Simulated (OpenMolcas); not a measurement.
# Pm³⁺ among point charges: CASSCF levels and susceptibility, part 2 of 2

How does a field of 7 point charges split the states of Pm³⁺, and what χT follows?

OpenMolcas 26.06; ANO-RCC-VTZP, DKH2, active space 4 electrons in 7 orbitals (4f), orbitals: highest spin of each parity. Surroundings: 7 point charges of -1 e arranged as a pentagonal bipyramid (D5h), 2.29 Å from the ion, with the axial distance 2.084 Å.

### Step 6. State interaction with spin-orbit coupling

a.inp

```
&RASSI
NrOfJobIphs=3 33 106 31
1 2 3 4 5 6 7 8 9 10 11 12 13 14 15 16 17 18 19 20 21 22 23 24 25 26 27
28 29 30 31 32 33
1 2 3 4 5 6 7 8 9 10 11 12 13 14 15 16 17 18 19 20 21 22 23 24 25 26 27
28 29 30 31 32 33 34 35 36 37 38 39 40 41 42 43 44 45 46 47 48 49 50 51
52 53 54 55 56 57 58 59 60 61 62 63 64 65 66 67 68 69 70 71 72 73 74 75
76 77 78 79 80 81 82 83 84 85 86 87 88 89 90 91 92 93 94 95 96 97 98 99
100 101 102 103 104 105 106
1 2 3 4 5 6 7 8 9 10 11 12 13 14 15 16 17 18 19 20 21 22 23 24 25 26 27
28 29 30 31
IphNames
JOB001
JOB002
JOB003
EJob
SpinOrbit
DIPRint=1.0
SOCoupling=1000.0
Subsets=2
Property=9
'ANGMOM' 1 'ANGMOM' 2 'ANGMOM' 3 'MLTPL  1' 1 'MLTPL  1' 2 'MLTPL  1' 3
'AMFI' 1 'AMFI' 2 'AMFI' 3
SOProperty=3
'ANGMOM' 1 'ANGMOM' 2 'ANGMOM' 3
```

The run is started by

```console
> OMP_NUM_THREADS=1 MOLCAS_MEM=2252 MOLCAS_PROJECT=a pymolcas a.inp > a.log
```

Log:

```text
SPIN-FREE ENERGIES:
  (Shifted by EMIN (a.u.) =     -10015.8931255124)

 SF State       Relative EMIN(au)   Rel lowest level(eV)    D:o, cm**(-1)      L_eff

     1             0.0000000000        0.0000000000              0.0000         6.0
     2             0.0000000000        0.0000000000              0.0000         6.0
     3             0.0000616662        0.0016780215             13.5342         6.0
     4             0.0000616794        0.0016783813             13.5371         6.0
     5             0.0003986350        0.0108474122             87.4903         6.0
     6             0.0003986350        0.0108474122             87.4903         6.0
     7             0.0007526123        0.0204796232            165.1793         6.0
     8             0.0007526123        0.0204796232            165.1793         6.0
     9             0.0009555846        0.0260027817            209.7266         6.0
    10             0.0009555846        0.0260027817            209.7266         6.0
    11             0.0010187178        0.0277207238            223.5827         6.0
    12             0.0016506376        0.0449161374            362.2731         6.0
    13             0.0016506376        0.0449161374            362.2731         6.0
    14             0.0687717959        1.8713759006          15093.6645         3.0
    15             0.0687717959        1.8713759006          15093.6645         3.0
    16             0.0695778032        1.8933084759          15270.5627         0.0
    17             0.0698287395        1.9001368015          15325.6369         3.0
    18             0.0698287395        1.9001368015          15325.6369         3.0
    19             0.0698561109        1.9008816156          15331.6442         3.0
    20             0.0698561109        1.9008816156          15331.6442         3.0
    21             0.0706704469        1.9230408275          15510.3703         3.0
    34             0.0827035492        2.2504782218          18151.3310         7.0
    35             0.0827035492        2.2504782218          18151.3310         7.0
    36             0.0828095101        2.2533615637          18174.5867         7.0
    37             0.0828443659        2.2543100396          18182.2367         7.0
    38             0.0828443659        2.2543100396          18182.2367         7.0
    39             0.0829329705        2.2567210935          18201.6831         7.0
    40             0.0829329705        2.2567210935          18201.6831         7.0
    41             0.0830042688        2.2586612176          18217.3313         7.0
    42             0.0830042688        2.2586612176          18217.3313         7.0
    43             0.0830336326        2.2594602493          18223.7759         7.0
    44             0.0830336326        2.2594602493          18223.7759         7.0
    45             0.0830879575        2.2609385044          18235.6988         7.0
    46             0.0830888857        2.2609637607          18235.9026         7.0
    47             0.0830956842        2.2611487584          18237.3947         7.0
    48             0.0830956842        2.2611487584          18237.3947         7.0
    49             0.1049701048        2.8563820649          23038.2750         5.0
    50             0.1049701048        2.8563820649          23038.2750         5.0
    51             0.1049788913        2.8566211600          23040.2035         5.0
    52             0.1049788913        2.8566211600          23040.2035         5.0
Eigenvalues of complex Hamiltonian:
   -----------------------------------
  (Shifted by EMIN (a.u.) =     -10015.8931255124)

 SO State       Relative EMIN(au)   Rel lowest level(eV)    D:o, cm**(-1)     J-value

     1            -0.0196969945        0.0000000000              0.0000         2.9
     2            -0.0196969945        0.0000000003              0.0000         2.9
     3            -0.0194031360        0.0079962973             64.4945         3.5
     4            -0.0194031360        0.0079962972             64.4945         3.5
     5            -0.0190136640        0.0185943690            149.9737         3.9
     6            -0.0190136639        0.0185943723            149.9737         3.9
     7            -0.0188731749        0.0224172714            180.8075         4.0
     8            -0.0187153093        0.0267130141            215.4550         1.6
     9            -0.0187153093        0.0267130141            215.4550         1.6
    10            -0.0122402254        0.2029090223           1636.5716         4.1
    11            -0.0122402254        0.2029090224           1636.5716         4.1
    12            -0.0120910505        0.2069682801           1669.3118         4.6
    13            -0.0120910505        0.2069682801           1669.3118         4.6
    14            -0.0120752183        0.2073990941           1672.7865         3.3
    15            -0.0120752183        0.2073990940           1672.7865         3.3
    16            -0.0118956996        0.2122840490           1712.1863         4.9
    17            -0.0118956994        0.2122840527           1712.1864         4.9
    18            -0.0118142090        0.2145015208           1730.0714         5.0
    19            -0.0116918766        0.2178303544           1756.9203         1.8
    20            -0.0116918644        0.2178306857           1756.9230         1.8
    21            -0.0042453930        0.4204594959           3391.2345         4.6
    22            -0.0042453930        0.4204594959           3391.2345         4.6
    23            -0.0042072462        0.4214975224           3399.6068         5.3
    24            -0.0042072462        0.4214975222           3399.6068         5.3
    25            -0.0040523521        0.4257124069           3433.6021         5.7
    26            -0.0040523521        0.4257124068           3433.6021         5.7
    27            -0.0040344329        0.4262000112           3437.5349         3.6
    28            -0.0040344301        0.4262000877           3437.5355         3.6
    29            -0.0039107350        0.4295660046           3464.6835         5.9
    30            -0.0039107350        0.4295660028           3464.6835         5.9
    31            -0.0038561545        0.4310512140           3476.6625         6.0
    32            -0.0036925679        0.4355026329           3512.5656         2.0
    33            -0.0036925679        0.4355026329           3512.5656         2.0
    34             0.0041991115        0.6502461684           5244.5890         5.1
    35             0.0041991217        0.6502464462           5244.5913         5.1
    36             0.0042229845        0.6508957855           5249.8286         5.8
    37             0.0042229845        0.6508957855           5249.8286         5.8
    38             0.0043803802        0.6551787420           5284.3729         6.4
    39             0.0043803802        0.6551787423           5284.3729         6.4
    40             0.0044553631        0.6572191318           5300.8298         4.0
    41             0.0044553631        0.6572191318           5300.8298         4.0
Weights of the five most important spin-orbit-free states for each spin-orbit state.

 SO State  Total energy (au)           Spin-free states, spin, and weights
 -------------------------------------------------------------------------------------------------------
    1        -0.019697       3 2.0  0.2325    4 2.0  0.2325    1 2.0  0.1660    2 2.0  0.1660    5 2.0  0.1393
    2        -0.019697       3 2.0  0.2325    4 2.0  0.2325    2 2.0  0.1660    1 2.0  0.1660    6 2.0  0.1393
    3        -0.019403       8 2.0  0.1981    6 2.0  0.1743    5 2.0  0.1743    1 2.0  0.1604    2 2.0  0.1604
    4        -0.019403       7 2.0  0.1981    5 2.0  0.1743    6 2.0  0.1743    2 2.0  0.1604    1 2.0  0.1604
    5        -0.019014       9 2.0  0.3008    8 2.0  0.1568    7 2.0  0.1568   11 2.0  0.1539    5 2.0  0.0949
    6        -0.019014      10 2.0  0.3008    7 2.0  0.1568    8 2.0  0.1568   11 2.0  0.1539    6 2.0  0.0949
    7        -0.018873      11 2.0  0.3049   10 2.0  0.2393    9 2.0  0.2393    8 2.0  0.0984    7 2.0  0.0984
    8        -0.018715      13 2.0  0.2939   12 2.0  0.2939    3 2.0  0.1408    4 2.0  0.1408    2 2.0  0.0457
    9        -0.018715      12 2.0  0.2939   13 2.0  0.2939    3 2.0  0.1408    4 2.0  0.1408    1 2.0  0.0457
   10        -0.012240       6 2.0  0.2518    3 2.0  0.1783    4 2.0  0.1783    7 2.0  0.1254    8 2.0  0.1254
   11        -0.012240       5 2.0  0.2518    3 2.0  0.1783    4 2.0  0.1783    8 2.0  0.1254    7 2.0  0.1254
   12        -0.012091       1 2.0  0.1917    2 2.0  0.1917    7 2.0  0.1626    9 2.0  0.1471   10 2.0  0.1471
```

These steps: 73 s of run time, 1 thread of Arm Neoverse V2, shared host.

Spin-free states:

```
  state  degeneracy  E (cm-1)  free-ion L (%)
quintet           2         0         I (100)
quintet           2        14         I (100)
quintet           2        87         I (100)
quintet           2       165         I (100)
quintet           2       210         I (100)
quintet           1       224         I (100)
quintet           2       362         I (100)
quintet           2     15094         F (100)
quintet           1     15271         S (100)
quintet           2     15326         F (100)
quintet           2     15332         F (100)
quintet           1     15510         F (100)
triplet           2     18151         K (100)
triplet           1     18175         K (100)
triplet           2     18182         K (100)
triplet           2     18202         K (100)
triplet           2     18217         K (100)
triplet           2     18224         K (100)
triplet           2     18236         K (100)
triplet           2     18237         K (100)
triplet           2     23038          H (99)
triplet           2     23040         H (100)
triplet           2     23182          H (99)
triplet           2     23328          H (99)
```

With spin-orbit coupling:

```json
{"E (cm-1)": "0.0", "Degeneracy": "2", "2S+1": "5", "J": "4.00", "abs mJ (%)": "3 (100)", "g": "0.00 0.00 3.54"}
{"E (cm-1)": "64.5", "Degeneracy": "2", "2S+1": "5", "J": "4.00", "abs mJ (%)": "2 (100)", "g": "0.00 0.00 2.23"}
{"E (cm-1)": "150.0", "Degeneracy": "2", "2S+1": "5", "J": "4.00", "abs mJ (%)": "1 (100)", "g": "0.00 0.00 1.09"}
{"E (cm-1)": "180.8", "Degeneracy": "1", "2S+1": "5", "J": "4.00", "abs mJ (%)": "0 (100)", "g": ""}
{"E (cm-1)": "215.5", "Degeneracy": "2", "2S+1": "5", "J": "4.01", "abs mJ (%)": "4 (100)", "g": "0.00 0.00 5.10"}
{"E (cm-1)": "1637", "Degeneracy": "2", "2S+1": "5", "J": "5.00", "abs mJ (%)": "3 (100)", "g": "0.00 0.00 5.33"}
{"E (cm-1)": "1669", "Degeneracy": "2", "2S+1": "5", "J": "5.00", "abs mJ (%)": "2 (100)", "g": "0.00 0.00 3.61"}
{"E (cm-1)": "1673", "Degeneracy": "2", "2S+1": "5", "J": "4.99", "abs mJ (%)": "4 (100)", "g": "0.00 0.00 6.97"}
{"E (cm-1)": "1712", "Degeneracy": "2", "2S+1": "5", "J": "5.00", "abs mJ (%)": "1 (100)", "g": "0.00 0.00 1.82"}
{"E (cm-1)": "1730", "Degeneracy": "1", "2S+1": "5", "J": "5.00", "abs mJ (%)": "0 (100)", "g": ""}
{"E (cm-1)": "1757", "Degeneracy": "2", "2S+1": "5", "J": "5.01", "abs mJ (%)": "5 (100)", "g": "0.00 0.00 9.26"}
{"E (cm-1)": "3391", "Degeneracy": "2", "2S+1": "5", "J": "6.00", "abs mJ (%)": "4 (100)", "g": "0.00 0.00 8.45"}
{"E (cm-1)": "3400", "Degeneracy": "2", "2S+1": "5", "J": "6.00", "abs mJ (%)": "3 (100)", "g": "0.00 0.00 6.43"}
{"E (cm-1)": "3434", "Degeneracy": "2", "2S+1": "5", "J": "6.00", "abs mJ (%)": "2 (100)", "g": "0.00 0.00 4.33"}
{"E (cm-1)": "3438", "Degeneracy": "2", "2S+1": "5", "J": "5.99", "abs mJ (%)": "5 (100)", "g": "0.00 0.00 10.53"}
{"E (cm-1)": "3465", "Degeneracy": "2", "2S+1": "5", "J": "6.00", "abs mJ (%)": "1 (100)", "g": "0.00 0.00 2.18"}
{"E (cm-1)": "3477", "Degeneracy": "1", "2S+1": "5", "J": "6.00", "abs mJ (%)": "0 (100)", "g": ""}
{"E (cm-1)": "3513", "Degeneracy": "2", "2S+1": "5", "J": "6.01", "abs mJ (%)": "6 (100)", "g": "0.00 0.00 13.07"}
{"E (cm-1)": "5245", "Degeneracy": "2", "2S+1": "5", "J": "7.00", "abs mJ (%)": "5 (100)", "g": "0.00 0.00 11.66"}
{"E (cm-1)": "5250", "Degeneracy": "2", "2S+1": "5", "J": "7.00", "abs mJ (%)": "4 (100)", "g": "0.00 0.00 9.41"}
{"E (cm-1)": "5284", "Degeneracy": "2", "2S+1": "5", "J": "7.00", "abs mJ (%)": "3 (100)", "g": "0.00 0.00 7.12"}
{"E (cm-1)": "5301", "Degeneracy": "2", "2S+1": "5", "J": "6.99", "abs mJ (%)": "6 (100)", "g": "0.00 0.00 13.98"}
{"E (cm-1)": "5322", "Degeneracy": "2", "2S+1": "5", "J": "7.00", "abs mJ (%)": "2 (100)", "g": "0.00 0.00 4.77"}
{"E (cm-1)": "5348", "Degeneracy": "2", "2S+1": "5", "J": "7.00", "abs mJ (%)": "1 (100)", "g": "0.00 0.00 2.39"}
```

The table of states holds 24 of 94 computed; the rest, higher up, is left out. Principal g values are given for doublets only; a zero marks a field direction without first-order Zeeman splitting.

Powder χT (cm³ K/mol): 0.41 at 2 K, 0.43 at 5 K, 0.47 at 10 K, 0.55 at 20 K, 0.71 at 50 K, 0.84 at 100 K, 0.90 at 150 K, 0.93 at 200 K, 0.96 at 250 K, 0.98 at 300 K.

Stevens parameters of the J = 4 multiplet, 215 cm⁻¹ wide (cm⁻¹): B20 = 8.363e-01, B40 = 8.798e-02, B60 = 4.991e-04.

Orbitals of the lowest block (energies include the constant potential of the surroundings):

```
shell     space  energy (hartree)  mean occupation  ⟨r²⟩ (bohr²)
   1s  inactive        -1666.2752            2.000      0.000698
   2s  inactive         -274.8254            2.000        0.0115
   2p  inactive         -245.6105            6.000       0.00920
   3s  inactive          -61.3514            2.000        0.0769
   3p  inactive          -51.9230            6.000        0.0769
   3d  inactive          -38.7778           10.000        0.0653
   4s  inactive          -12.5876            2.000         0.396
   4p  inactive           -9.3750            6.000         0.445
   4d  inactive           -4.6653           10.000         0.547
   4f      RAS2                              4.000          1.02
   5s  inactive           -1.2682            2.000          2.29
   5p  inactive           -0.3616            6.000          3.00
```

### Step 7. Results

What follows sums up all 2 parts.

```
                                            quantity                                value
                                              method                               CASSCF
                              spin-free ground state  quintet, 2-fold in its orbital part
first state of the same spin within the active space                 quintet at 13.5 cm⁻¹
                                        lowest level         2-fold, g = 0.00, 0.00, 3.54
                                          next level                            64.5 cm⁻¹
                                         χT at 300 K                       0.98 cm³ K/mol
                           effective moment at 300 K                              2.81 μB
```

The spin-free ground state (quintet) comes to 100 % from free-ion I terms and keeps the highest spin of the shell. The triplets, singlets rest on orbitals optimised for another spin in at least one step, which raises them against the optimised states. Not all states of the active space went into the spin-orbit step. High states of lower spin are left out of the spin-orbit mixing, and CASSCF puts spin-flip levels too high. Point charges carry no covalency, so the field is a model and not that of real ligands.
